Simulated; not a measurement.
# MgCd2TeSe2: further runs on a relaxed guess, part 2 of 3

This session takes a relaxed cell of MgCd2TeSe2 and sets out to see whether it has a gap, which orbitals make up the states near it and how charge is shared, tighten the relaxation, compute its phonons and measure the bulk modulus from energies at several volumes.

DFT PBE, scalar-relativistic, plane waves, PAW.

## Step 4: Tight relaxation for the response runs, on the response runs' mesh and smearing

File input.yaml:

```yaml
crystal:
  lattice:
    - [4.0858471303, 0.0, 0.0]
    - [-2.0429235652, 3.5384474108, 0.0]
    - [0.0, 0.0, 10.139632189]
  atoms:
    - { symbol: Mg, position: [0.0, 0.0, 0.5] }
    - { symbol: Cd, position: [0.6666666667, 0.3333333333, 0.8142493899] }
    - { symbol: Cd, position: [0.3333333333, 0.6666666667, 0.1857506101] }
    - { symbol: Te, position: [0.0, 0.0, 0.0] }
    - { symbol: Se, position: [0.6666666667, 0.3333333333, 0.3492568081] }
    - { symbol: Se, position: [0.3333333333, 0.6666666667, 0.6507431919] }
basis:
  ecutwfc: 420
kpoints:
  mp_grid: { grid: [12, 12, 4] }
hamiltonian:
  xc: pbe
scf:
  occupations: { method: fermi_dirac, width: 0.15 }
output:
  forces: true
  stress: true
  eigenvalues: true
relax:
  adjacent_minimum: "off"
  f_tol: 0.001
  max_steps: 60
  cell: { stress_tol: 0.01 }
```

Run with:

```bash
$ dft run input.yaml --threads 1 --pin off --max-ram 2560MiB --backend cpu --events-out ev --progress --plain --runs-dir out
```

Standard output:

```text
Warning: RAYON_NUM_THREADS=1 ignored (pool sized by the plan → 1); use --threads N
band count auto-derived: 60 (N_el = 98.0; filled up to band 49; 59 by the electrons, moments and atoms)
Engine: dft, aarch64-unknown-linux-gnu
Pseudopotentials: kind: paw
Pseudopotential: Mg, paw, valence charge 10, recommended cutoff 420 eV (normal), Mg.paw
Pseudopotential: Cd, paw, valence charge 20, recommended cutoff 420 eV (normal), Cd.paw
Pseudopotential: Te, paw, valence charge 16, recommended cutoff 420 eV (normal), Te.paw
Pseudopotential: Se, paw, valence charge 16, recommended cutoff 420 eV (normal), Se.paw
Functional definition: PBE
  parameter kappa = 0.804
  parameter beta = 0.06672455060314922
  exchange = pbe_x(kappa = kappa, mu = beta*pi^2/3)
  correlation = pbe_c(beta = beta)
Crystal: 6 atoms, lattice volume = 146.594 Å³
Basis set: ecut = 420 eV, 2853 PW (Γ), exchange–correlation on 60×60×144 points (8 copies of the dense FFT grid, shifted against one another)
Bands: 60, of which v1, the nominal top of the filled ones, is band 49 counted from 1 (48 counted from 0)
Symmetry: 12 space group operations
Space group: P-3m1 (ITA 164), of the structure as read, at distance tolerance 5.3e-5 Å
k-points: 69 of 576
Non-local potential: Mg, projectors of the file, l = 0: 3, l = 1: 2, l = 2: 1
Non-local potential: Cd, projectors of the file, l = 0: 3, l = 1: 2, l = 2: 2, l = 3: 1
Non-local potential: Te, projectors of the file, l = 0: 2, l = 1: 2, l = 2: 2, l = 3: 2
Non-local potential: Se, projectors of the file, l = 0: 2, l = 1: 2, l = 2: 3, l = 3: 1
PAW form: soft (Blöchl's): semilocal exchange-correlation on the pseudo side does not see the compensation charge
PAW one-centre angular grid: Mg, 110 points (default); XC on 64 Gauss nodes
PAW one-centre angular grid: Cd, 590 points (default); XC on 64 Gauss nodes
PAW one-centre angular grid: Te, 590 points (default); XC on 64 Gauss nodes
PAW one-centre angular grid: Se, 590 points (default); XC on 64 Gauss nodes
Initial density: superposition of atomic densities (neutral atoms: chi_scale 0, normalization atom), corrected by the library's trained network
Initial wavefunctions: pseudopotential atomic-orbital guess
Functional: x = pbe(κ = 0.804, μ = 0.2195149727645171), c = pbe(β = 0.06672455060314922)
SCF iter   1: F=—  HF=-36354.654397 eV  |F-HF|=—  |Δ(HF+E_count)|=         —  Δρ=1.23e-3  dr2=5.00e-3  ethr=1.77e-3  ⟨swp⟩=7.4  Hψ=15351  notcnv=0  defer=25
preconditioner: auto → LDOS  [metal: Δε(μ)=0.144 eV  Ē_g=11.446 eV  σ=0.150 eV  W_gap=0.23  n_scr=38 (ndim 8)  ℏωp=20.3 eV  f_vac=0.017  D(μ)=0.96/eV (n_scr^D=2)  β→1.0]
SCF iter   2: F=—  HF=-36354.654506 eV  |F-HF|=—  |Δ(HF+E_count)|=   1.09e-4  Δρ=8.50e-4  dr2=1.53e-3  ethr=5.10e-6  ⟨swp⟩=2.6  Hψ=6742  notcnv=0  defer=25
SCF iter   3: F=—  HF=-36354.654018 eV  |F-HF|=—  |Δ(HF+E_count)|=   4.88e-4  Δρ=2.74e-4  dr2=1.56e-4  ethr=1.56e-6  ⟨swp⟩=2.0  Hψ=6780  notcnv=0  defer=25
SCF iter   4: F=—  HF=-36354.653963 eV  |F-HF|=—  |Δ(HF+E_count)|=   5.55e-5  Δρ=4.96e-5  dr2=7.75e-6  ethr=1.59e-7  ⟨swp⟩=2.0  Hψ=6763  notcnv=0  defer=25
SCF iter   5: F=—  HF=-36354.653955 eV  |F-HF|=—  |Δ(HF+E_count)|=   7.35e-6  Δρ=1.48e-5  dr2=7.17e-7  ethr=7.91e-9  ⟨swp⟩=2.0  Hψ=5527  notcnv=0  defer=25
SCF iter   6: F=-36354.653955 eV  HF=-36354.653955 eV  |F-HF|=1.32e-8  |Δ(HF+E_count)|=   8.92e-8  Δρ=4.63e-6  dr2=2.25e-8  ethr=1.02e-10  ⟨swp⟩=10.7  Hψ=20033  notcnv=0
SCF 1 converged in 6 iterations: F = -36354.653955 eV  dr2 = 2.25e-8
relax step   1: F+E_penalty+E_count = -36354.65395533 eV  Δ(F+E_penalty+E_count) = +0.000e0 eV  max|allowed force component| = 1.195e-2 eV/Å  Δτ_max = 0.0000 Å  P = +0.048 GPa  Ω = 146.594 Å³  (6 SCF iters, dr2 threshold 1.00e-7 eV, accepted)
Crystal: 6 atoms, lattice volume = 146.791 Å³
Initial density: handed on by an earlier stage of this run
Initial wavefunctions: those handed on with the density
iter 1 solved again at ethr=1.78e-7 eV; its pass at ethr=3.10e-3 eV (dr2=1.75e-4 eV) is discarded
SCF iter   1: F=—  HF=-36354.653989 eV  |F-HF|=—  |Δ(HF+E_count)|=         —  Δρ=4.31e-4  dr2=1.96e-4  ethr=1.78e-7  ⟨swp⟩=2.7  Hψ=17687  notcnv=0
preconditioner: auto → LDOS  [metal: Δε(μ)=0.142 eV  Ē_g=11.433 eV  σ=0.150 eV  W_gap=0.22  n_scr=38 (ndim 8)  ℏωp=20.3 eV  f_vac=0.015  D(μ)=0.95/eV (n_scr^D=2)  β→1.0]
SCF iter   2: F=—  HF=-36354.654021 eV  |F-HF|=—  |Δ(HF+E_count)|=   3.18e-5  Δρ=3.23e-4  dr2=2.52e-4  ethr=1.78e-7  ⟨swp⟩=2.0  Hψ=7361  notcnv=0
SCF iter   3: F=—  HF=-36354.653935 eV  |F-HF|=—  |Δ(HF+E_count)|=   8.61e-5  Δρ=3.79e-5  dr2=5.16e-6  ethr=1.78e-7  ⟨swp⟩=2.0  Hψ=5602  notcnv=0
SCF iter   4: F=—  HF=-36354.653914 eV  |F-HF|=—  |Δ(HF+E_count)|=   2.10e-5  Δρ=1.56e-5  dr2=8.21e-7  ethr=5.26e-9  ⟨swp⟩=2.0  Hψ=4766  notcnv=0
SCF iter   5: F=—  HF=-36354.653914 eV  |F-HF|=—  |Δ(HF+E_count)|=   6.28e-8  Δρ=4.46e-6  dr2=6.19e-8  ethr=8.38e-10  ⟨swp⟩=2.0  Hψ=4429  notcnv=0
SCF iter   6: F=-36354.653914 eV  HF=-36354.653914 eV  |F-HF|=1.14e-9  |Δ(HF+E_count)|=  6.69e-10  Δρ=8.54e-7  dr2=1.84e-9  ethr=9.11e-12  ⟨swp⟩=5.7  Hψ=14937  notcnv=0
SCF 2 converged in 6 iterations: F = -36354.653914 eV  dr2 = 1.84e-9
relax step   2: F+E_penalty+E_count = -36354.65391416 eV  Δ(F+E_penalty+E_count) = +4.117e-5 eV  max|allowed force component| = 1.137e-2 eV/Å  Δτ_max = 0.0052 Å  P = -0.031 GPa  Ω = 146.791 Å³  energy of the carried Pulay correction = -3.683e-5 eV  (6 SCF iters, dr2 threshold 8.93e-9 eV, rejected (line search))
Crystal: 6 atoms, lattice volume = 146.717 Å³
iter 1 solved again at ethr=5.77e-8 eV; its pass at ethr=3.10e-3 eV (dr2=5.66e-5 eV) is discarded
SCF iter   1: F=—  HF=-36354.654018 eV  |F-HF|=—  |Δ(HF+E_count)|=         —  Δρ=2.38e-4  dr2=6.18e-5  ethr=5.77e-8  ⟨swp⟩=3.0  Hψ=17199  notcnv=0
preconditioner: auto → LDOS  [metal: Δε(μ)=0.142 eV  Ē_g=11.435 eV  σ=0.150 eV  W_gap=0.22  n_scr=38 (ndim 8)  ℏωp=20.3 eV  f_vac=0.015  D(μ)=0.94/eV (n_scr^D=2)  β→1.0]
SCF iter   2: F=—  HF=-36354.654017 eV  |F-HF|=—  |Δ(HF+E_count)|=   9.43e-7  Δρ=1.79e-4  dr2=9.06e-5  ethr=5.77e-8  ⟨swp⟩=2.0  Hψ=7361  notcnv=0
SCF iter   3: F=—  HF=-36354.653990 eV  |F-HF|=—  |Δ(HF+E_count)|=   2.63e-5  Δρ=2.37e-5  dr2=4.73e-6  ethr=5.77e-8  ⟨swp⟩=2.0  Hψ=5663  notcnv=0
SCF iter   4: F=—  HF=-36354.653986 eV  |F-HF|=—  |Δ(HF+E_count)|=   4.44e-6  Δρ=7.55e-6  dr2=2.55e-7  ethr=4.82e-9  ⟨swp⟩=2.0  Hψ=4690  notcnv=0
SCF iter   5: F=—  HF=-36354.653986 eV  |F-HF|=—  |Δ(HF+E_count)|=   4.02e-8  Δρ=1.50e-6  dr2=7.06e-9  ethr=2.61e-10  ⟨swp⟩=2.0  Hψ=5352  notcnv=0
SCF iter   6: F=—  HF=-36354.653986 eV  |F-HF|=—  |Δ(HF+E_count)|=  1.09e-10  Δρ=3.65e-7  dr2=2.75e-10  ethr=7.20e-12  ⟨swp⟩=2.0  Hψ=5865  notcnv=0
SCF iter   7: F=—  HF=-36354.653986 eV  |F-HF|=—  |Δ(HF+E_count)|=  6.55e-11  Δρ=1.10e-7  dr2=2.22e-11  ethr=1.00e-12  ⟨swp⟩=2.0  Hψ=6863  notcnv=0
SCF iter   8: F=-36354.653986 eV  HF=-36354.653986 eV  |F-HF|=1.46e-11  |Δ(HF+E_count)|=    0.00e0  Δρ=2.61e-8  dr2=6.67e-13  ethr=1.00e-12  ⟨swp⟩=5.9  Hψ=16620  notcnv=0
SCF 3 converged in 8 iterations: F = -36354.653986 eV  dr2 = 6.67e-13
relax step   3: F+E_penalty+E_count = -36354.65398594 eV  Δ(F+E_penalty+E_count) = -3.062e-5 eV  max|allowed force component| = 9.477e-5 eV/Å  Δτ_max = 0.0025 Å  P = -0.000 GPa  Ω = 146.717 Å³  energy of the carried Pulay correction = -2.299e-5 eV  (8 SCF iters, accepted)
Initial wavefunctions: pseudopotential atomic-orbital guess (no wavefunctions were taken with the density)
iter 1 solved again at ethr=5.48e-8 eV; its pass at ethr=3.10e-3 eV (dr2=5.37e-5 eV) is discarded
SCF iter   1: F=—  HF=-36354.654016 eV  |F-HF|=—  |Δ(HF+E_count)|=         —  Δρ=1.67e-6  dr2=8.40e-10  ethr=5.48e-8  ⟨swp⟩=4.0  Hψ=26042  notcnv=0
eigensolver tolerance schedule: the retry pair's looser diagonalisation over-reported the residual by 63995.55 of it (diagonalisation noise at an unbounded share of the residual, at the tolerance the schedule requests for it); recorded, not acted on — ethr = c·dr2/N_el stays at c = 1.0e-1
preconditioner: auto → LDOS  [metal: Δε(μ)=0.142 eV  Ē_g=11.436 eV  σ=0.150 eV  W_gap=0.22  n_scr=38 (ndim 8)  ℏωp=20.3 eV  f_vac=0.015  D(μ)=0.94/eV (n_scr^D=2)  β→1.0]
SCF iter   2: F=—  HF=-36354.654012 eV  |F-HF|=—  |Δ(HF+E_count)|=   4.14e-6  Δρ=8.98e-7  dr2=9.57e-10  ethr=1.00e-12  ⟨swp⟩=4.0  Hψ=12769  notcnv=0
SCF iter   3: F=—  HF=-36354.654012 eV  |F-HF|=—  |Δ(HF+E_count)|=  3.86e-10  Δρ=2.84e-7  dr2=6.66e-11  ethr=1.00e-12  ⟨swp⟩=2.0  Hψ=7529  notcnv=0
SCF iter   4: F=—  HF=-36354.654012 eV  |F-HF|=—  |Δ(HF+E_count)|=    0.00e0  Δρ=1.01e-7  dr2=1.33e-11  ethr=1.00e-12  ⟨swp⟩=1.0  Hψ=4140  notcnv=0
SCF iter   5: F=-36354.654012 eV  HF=-36354.654012 eV  |F-HF|=7.28e-12  |Δ(HF+E_count)|=    0.00e0  Δρ=2.69e-8  dr2=8.73e-13  ethr=1.00e-12  ⟨swp⟩=6.5  Hψ=19718  notcnv=0
SCF 4 converged in 5 iterations: F = -36354.654012 eV  dr2 = 8.73e-13
relax step   4: F+E_penalty+E_count = -36354.65401205 eV  Δ(F+E_penalty+E_count) = -2.611e-5 eV  max|allowed force component| = 9.463e-5 eV/Å  Δτ_max = 0.0000 Å  P = -0.000 GPa  Ω = 146.717 Å³  stress off target by 6.70e-4 GPa  SCF on the basis re-selected at this cell (its energy is not comparable with the rows above)  (5 SCF iters)
basis re-selected at this cell: Δ(F+E_penalty+E_count) = -2.611e-5 eV, ΔP = -0.000 GPa vs the last step (what re-selecting the basis moved, of the pressure what is left beyond the Pulay correction that the steps carried, after the strain that the cell walked since its last selection, with what the two solves' SCF thresholds leave and, on support functions, any second-order correction that the steps lacked; it is no measure of the basis error at this ecutwfc). This SCF's stress stands 6.70e-4 GPa from its target on what of the cell is left free (relax.cell.stress_tol is 1.00e-2 GPa) and its largest allowed force component is 9.46e-5 eV/Å (relax.f_tol is 1.00e-3 eV/Å): within both
SCF converged after 5 iterations
Free energy (F): -36354.654012 eV
Harris-Foulkes:  -36354.654012 eV  (|F-HF|=7.28e-12)
Internal energy: -36354.579968 eV  (E = F + TS)
E sigma→0 (E₀):  -36354.616990 eV
Entropy (-TS):   -0.074044 eV (-12.341 meV/atom)
Fermi energy:    9.727451 eV
--- Per-component energies (eV) ---
  E_band       = -2227.249218
  E_kinetic    = 1503.678590
  E_local      = -14142.628248  (includes V_loc(G=0)·N_el)
  E_nonlocal   = -1339.116085
  E_hartree    = 6792.996528
  E_xc         = -715.403987
  E_vxc        = -781.559459  (∫ρ·V_xc dr)
  E_paw        = -16945.643187  (= ΣΔE_a)
  E_vpaw       = -1053.615649  (= ΣTr[D̂ρ^β])
  E_aug_tail   = -0.001319  (compensation charges beyond the density's cutoff)
  E_ewald      = -11508.462259
  E_smearing   = -0.074044  (= −TS)
  E_closure    = -0.000000  (closes the sum)
  Σ components = -36354.654012   (vs F -36354.654012, Δ=0.00e0)
--- Forces (eV/Å), atoms counted from 1 ---
  atom   1  Mg     0.00000000     0.00000000     0.00000000
  atom   2  Cd    -0.00000000     0.00000000    -0.00009463
  atom   3  Cd     0.00000000    -0.00000000     0.00009463
  atom   4  Te     0.00000000     0.00000000     0.00000000
  atom   5  Se     0.00000000    -0.00000000    -0.00008793
  atom   6  Se    -0.00000000     0.00000000     0.00008793
  max |Σ_I F_I| component: 2.31e-18 eV/Å
--- Stress (GPa, compression-positive) ---
       -0.000670      -0.000000       0.000000
       -0.000000      -0.000670      -0.000000
        0.000000      -0.000000       0.000218
  P = ⅓ Tr σ = -0.0004 GPa (-0.004 kbar)
--- Band table (eV; the first three rows and the last of 69) ---
  k-point 0: bands = ["-92.7721", "-92.7721", "-66.5854", "-53.8421", "-53.8421", "-53.8421", "-53.8421", "-53.8346", "-53.8345", "-37.4395", "-37.4395", "-37.4394", "-37.4394", "-37.4321", "-37.4321", "-37.4319", "-37.4319", "-37.4278", "-37.4278", "-33.3480", "-33.3341", "-33.3341", "-26.6284", "-26.6270", "-26.6270", "-26.6104", "-26.6104", "-3.5069", "-2.9454", "-1.7344", "1.1268", "1.1268", "1.1862", "1.1862", "1.2224", "1.2248", "1.3097", "1.3097", "1.3371", "1.3371", "4.7430", "5.2699", "8.3752", "8.3752", "8.6713", "8.6713", "8.7485", "9.8099", "9.8099", "9.9115", "12.2164", "12.9029", "14.8556", "14.8556", "14.9356", "14.9356", "15.2461", "15.6182", "16.8913", "16.8913"]
  k-point 1: bands = ["-92.7721", "-92.7721", "-66.5854", "-53.8421", "-53.8421", "-53.8421", "-53.8421", "-53.8346", "-53.8345", "-37.4395", "-37.4395", "-37.4394", "-37.4394", "-37.4321", "-37.4321", "-37.4319", "-37.4319", "-37.4278", "-37.4278", "-33.3480", "-33.3341", "-33.3341", "-26.6284", "-26.6270", "-26.6270", "-26.6104", "-26.6104", "-3.4915", "-2.9781", "-1.7083", "1.1262", "1.1262", "1.1868", "1.1868", "1.2087", "1.2353", "1.3098", "1.3098", "1.3371", "1.3371", "4.3934", "5.8951", "7.9892", "8.3671", "8.3671", "8.6809", "8.6809", "9.8099", "9.8099", "10.6389", "12.0962", "12.7931", "14.4835", "14.4835", "15.2327", "15.5150", "15.5150", "15.5721", "16.8624", "16.8983"]
  k-point 2: bands = ["-92.7721", "-92.7721", "-66.5854", "-53.8421", "-53.8421", "-53.8421", "-53.8421", "-53.8346", "-53.8345", "-37.4395", "-37.4395", "-37.4394", "-37.4394", "-37.4321", "-37.4321", "-37.4319", "-37.4319", "-37.4278", "-37.4278", "-33.3480", "-33.3341", "-33.3341", "-26.6284", "-26.6270", "-26.6270", "-26.6104", "-26.6104", "-3.4744", "-3.0116", "-1.6829", "1.1256", "1.1256", "1.1874", "1.1874", "1.2013", "1.2395", "1.3098", "1.3098", "1.3370", "1.3370", "4.2085", "6.8749", "6.9181", "8.3596", "8.3596", "8.6901", "8.6901", "9.8099", "9.8099", "11.5232", "11.6200", "12.6626", "14.3411", "14.3411", "15.2766", "15.4913", "16.0265", "16.0265", "16.5763", "16.7174"]
  k-point 68: bands = ["-92.7720", "-92.7720", "-66.5854", "-53.8425", "-53.8425", "-53.8425", "-53.8425", "-53.8345", "-53.8345", "-37.4393", "-37.4393", "-37.4393", "-37.4393", "-37.4322", "-37.4320", "-37.4320", "-37.4319", "-37.4277", "-37.4277", "-33.3477", "-33.3350", "-33.3350", "-26.6277", "-26.6277", "-26.6266", "-26.6086", "-26.6086", "-2.6893", "-2.6893", "-1.0434", "1.1057", "1.2570", "1.2570", "1.2916", "1.3075", "1.3663", "1.3663", "1.3842", "1.3842", "1.7381", "5.0311", "5.0311", "5.3352", "6.5952", "6.5952", "6.7586", "7.3555", "7.3555", "7.9205", "11.7773", "11.7773", "13.5035", "14.1307", "14.1307", "14.1885", "16.2656", "16.4533", "16.4533", "16.8270", "17.4173"]
--- Relaxed structure (3 steps of the walk, 2 accepted, 1 SCFs on fresh bases) ---
  F+E_penalty+E_count = -36354.65401205 eV   max|allowed force component| = 9.463e-5 eV/Å   (the final SCF, on the basis selected at the relaxed cell)
  cell:  # Å, volume = 146.7169 Å³
    - [4.08745957351337, 2.8878812292328702e-11, -1.7908731497802738e-33]
    - [-2.0437297867816957, 3.5398438275900466, 5.507828765315979e-34]
    - [-4.444315819181476e-33, -9.876257375958836e-34, 10.140105479519919]
  atoms:
    - { symbol: Mg, position: [-1.848111050034838e-36, 6.614595587554385e-37, 0.5] }
    - { symbol: Cd, position: [0.6666666666666666, 0.33333333333333326, 0.8140039056598882] }
    - { symbol: Cd, position: [0.33333333333333337, 0.6666666666666665, 0.18599609434011175] }
    - { symbol: Te, position: [-1.2577493919434784e-36, 1.2284248948137572e-36, 0.0] }
    - { symbol: Se, position: [0.6666666666666666, 0.33333333333333326, 0.34938166221728223] }
    - { symbol: Se, position: [0.33333333333333337, 0.6666666666666665, 0.6506183377827177] }
```

It took 2 min on 1 thread of Arm Neoverse V2, shared host; peak memory 0.72 GiB.

The steps of the relaxation:

| step | E - E(step 1) (eV/cell) | largest force component (eV/Å) | pressure (GPa) | volume (Å³) |
| --- | --- | --- | --- | --- |
| 1 | 0.0000 | 0.0120 | 0.05 | 146.59 |
| 2 | 0.0000 | 0.0114 | -0.03 | 146.79 |
| 3 | 0.0000 | 0.0001 | 0.00 | 146.72 |
| 4 | -0.0001 | 0.0001 | 0.00 | 146.72 |

Step 1 is the start. Step 4 repeats the geometry before it on a plane-wave basis chosen anew for that cell, so its energy need not be comparable with the rows above. Step 2 was tried and not accepted.

|  | before | after | change |
| --- | --- | --- | --- |
| a (Å) | 4.086 | 4.087 | 0.0 % |
| b (Å) | 4.086 | 4.087 | 0.0 % |
| c (Å) | 10.140 | 10.140 | 0.0 % |
| volume (Å³/atom) | 24.43 | 24.45 | +0.1 % |
| shortest distance (Å) | 2.811 | 2.811 | 0.0 % |
| space group (0.01 Å) | P-3m1 | P-3m1 | same |

The run keeps the 12 symmetry operations of the start, so it could not have lowered the symmetry.

## Step 5: Linear response at Γ

File input.yaml:

```yaml
crystal:
  lattice:
    - [4.0874595735, 0.0, 0.0]
    - [-2.0437297868, 3.5398438276, 0.0]
    - [0.0, 0.0, 10.1401054795]
  atoms:
    - { symbol: Mg, position: [0.0, 0.0, 0.5] }
    - { symbol: Cd, position: [0.6666666667, 0.3333333333, 0.8140039057] }
    - { symbol: Cd, position: [0.3333333333, 0.6666666667, 0.1859960943] }
    - { symbol: Te, position: [0.0, 0.0, 0.0] }
    - { symbol: Se, position: [0.6666666667, 0.3333333333, 0.3493816622] }
    - { symbol: Se, position: [0.3333333333, 0.6666666667, 0.6506183378] }
basis:
  ecutwfc: 420
kpoints:
  mp_grid: { grid: [12, 12, 4] }
hamiltonian:
  xc: pbe
scf:
  occupations: { method: fermi_dirac, width: 0.15 }
output:
  eigenvalues: true
phonons:
  method: dfpt
  eigenvectors: true
```

Run with:

```bash
$ dft run input.yaml --threads 1 --pin off --max-ram 2560MiB --backend cpu --events-out ev --progress --plain --runs-dir out
```

Standard output:

```text
Warning: RAYON_NUM_THREADS=1 ignored (pool sized by the plan → 1); use --threads N
band count auto-derived: 60 (N_el = 98.0; filled up to band 49; 59 by the electrons, moments and atoms)
[... 11 set-up lines as earlier in the session ...]
Crystal: 6 atoms, lattice volume = 146.717 Å³
Basis set: ecut = 420 eV, 2853 PW (Γ), exchange–correlation on 60×60×144 points (8 copies of the dense FFT grid, shifted against one another)
Bands: 60, of which v1, the nominal top of the filled ones, is band 49 counted from 1 (48 counted from 0)
[... 1 set-up line as earlier in the session ...]
k-points: 164 of 576 (irreducible under 2 space group operations, time reversal used)
[... 12 set-up lines as earlier in the session ...]
SCF iter   1: F=—  HF=-36354.654441 eV  |F-HF|=—  |Δ(HF+E_count)|=         —  Δρ=1.23e-3  dr2=5.03e-3  ethr=1.77e-3  ⟨swp⟩=7.2  Hψ=36254  notcnv=0  defer=65
preconditioner: auto → LDOS  [metal: Δε(μ)=0.144 eV  Ē_g=11.441 eV  σ=0.150 eV  W_gap=0.23  n_scr=38 (ndim 8)  ℏωp=20.3 eV  f_vac=0.017  D(μ)=0.97/eV (n_scr^D=2)  β→1.0]
SCF iter   2: F=—  HF=-36354.654545 eV  |F-HF|=—  |Δ(HF+E_count)|=   1.04e-4  Δρ=8.54e-4  dr2=1.54e-3  ethr=5.13e-6  ⟨swp⟩=2.5  Hψ=15987  notcnv=0  defer=69
SCF iter   3: F=—  HF=-36354.654050 eV  |F-HF|=—  |Δ(HF+E_count)|=   4.94e-4  Δρ=2.74e-4  dr2=1.56e-4  ethr=1.58e-6  ⟨swp⟩=2.0  Hψ=16117  notcnv=0  defer=69
SCF iter   4: F=—  HF=-36354.654000 eV  |F-HF|=—  |Δ(HF+E_count)|=   5.03e-5  Δρ=4.95e-5  dr2=7.71e-6  ethr=1.60e-7  ⟨swp⟩=2.0  Hψ=16088  notcnv=0  defer=69
SCF iter   5: F=—  HF=-36354.654012 eV  |F-HF|=—  |Δ(HF+E_count)|=   1.20e-5  Δρ=1.48e-5  dr2=7.24e-7  ethr=7.87e-9  ⟨swp⟩=2.0  Hψ=13141  notcnv=0  defer=69
SCF iter   6: F=—  HF=-36354.654012 eV  |F-HF|=—  |Δ(HF+E_count)|=   8.97e-8  Δρ=4.66e-6  dr2=2.31e-8  ethr=7.39e-10  ⟨swp⟩=2.3  Hψ=14467  notcnv=0  defer=69
SCF iter   7: F=—  HF=-36354.654012 eV  |F-HF|=—  |Δ(HF+E_count)|=   1.71e-8  Δρ=1.65e-6  dr2=3.46e-9  ethr=2.36e-11  ⟨swp⟩=2.1  Hψ=15498  notcnv=0  defer=69
SCF iter   8: F=—  HF=-36354.654012 eV  |F-HF|=—  |Δ(HF+E_count)|=   2.35e-9  Δρ=4.17e-7  dr2=1.71e-10  ethr=3.53e-12  ⟨swp⟩=2.0  Hψ=12837  notcnv=0  defer=69
SCF iter   9: F=-36354.654012 eV  HF=-36354.654012 eV  |F-HF|=2.18e-11  |Δ(HF+E_count)|=  2.47e-10  Δρ=1.21e-7  dr2=9.78e-12  ethr=1.00e-12  ⟨swp⟩=10.7  Hψ=58260  notcnv=0
SCF 1 converged in 9 iterations: F = -36354.654012 eV  dr2 = 9.78e-12
DFPT response loops at Γ: preconditioner auto → Kerker (q_TF=auto, 2.551 Å⁻¹) (partly filled bands, converged f_vac=0.015); β = 1.00, the filter's whole step (`scf.mixing.beta` (0.50) is not read by the response loops under this deck's `scf.mixing.preconditioner`; to damp them name `kerker` or `kerker_dos`, under which they read `scf.mixing.beta`, and type it under 1.00, their step now; both keys bind the ground state too); Broyden in place of MSR1
the response loops of the zone centre start from zero, take more passes and end by a threshold: the memory limit or budget leaves too little room for the subspace of the ground state's own states beside the solves, or none could be made (phonons.method)
```

Run time: 11 min. Hardware: 1 thread of Arm Neoverse V2, shared host.

The run hit its time limit, so its numbers aren't used.

(Continued in part 3 of 3.)
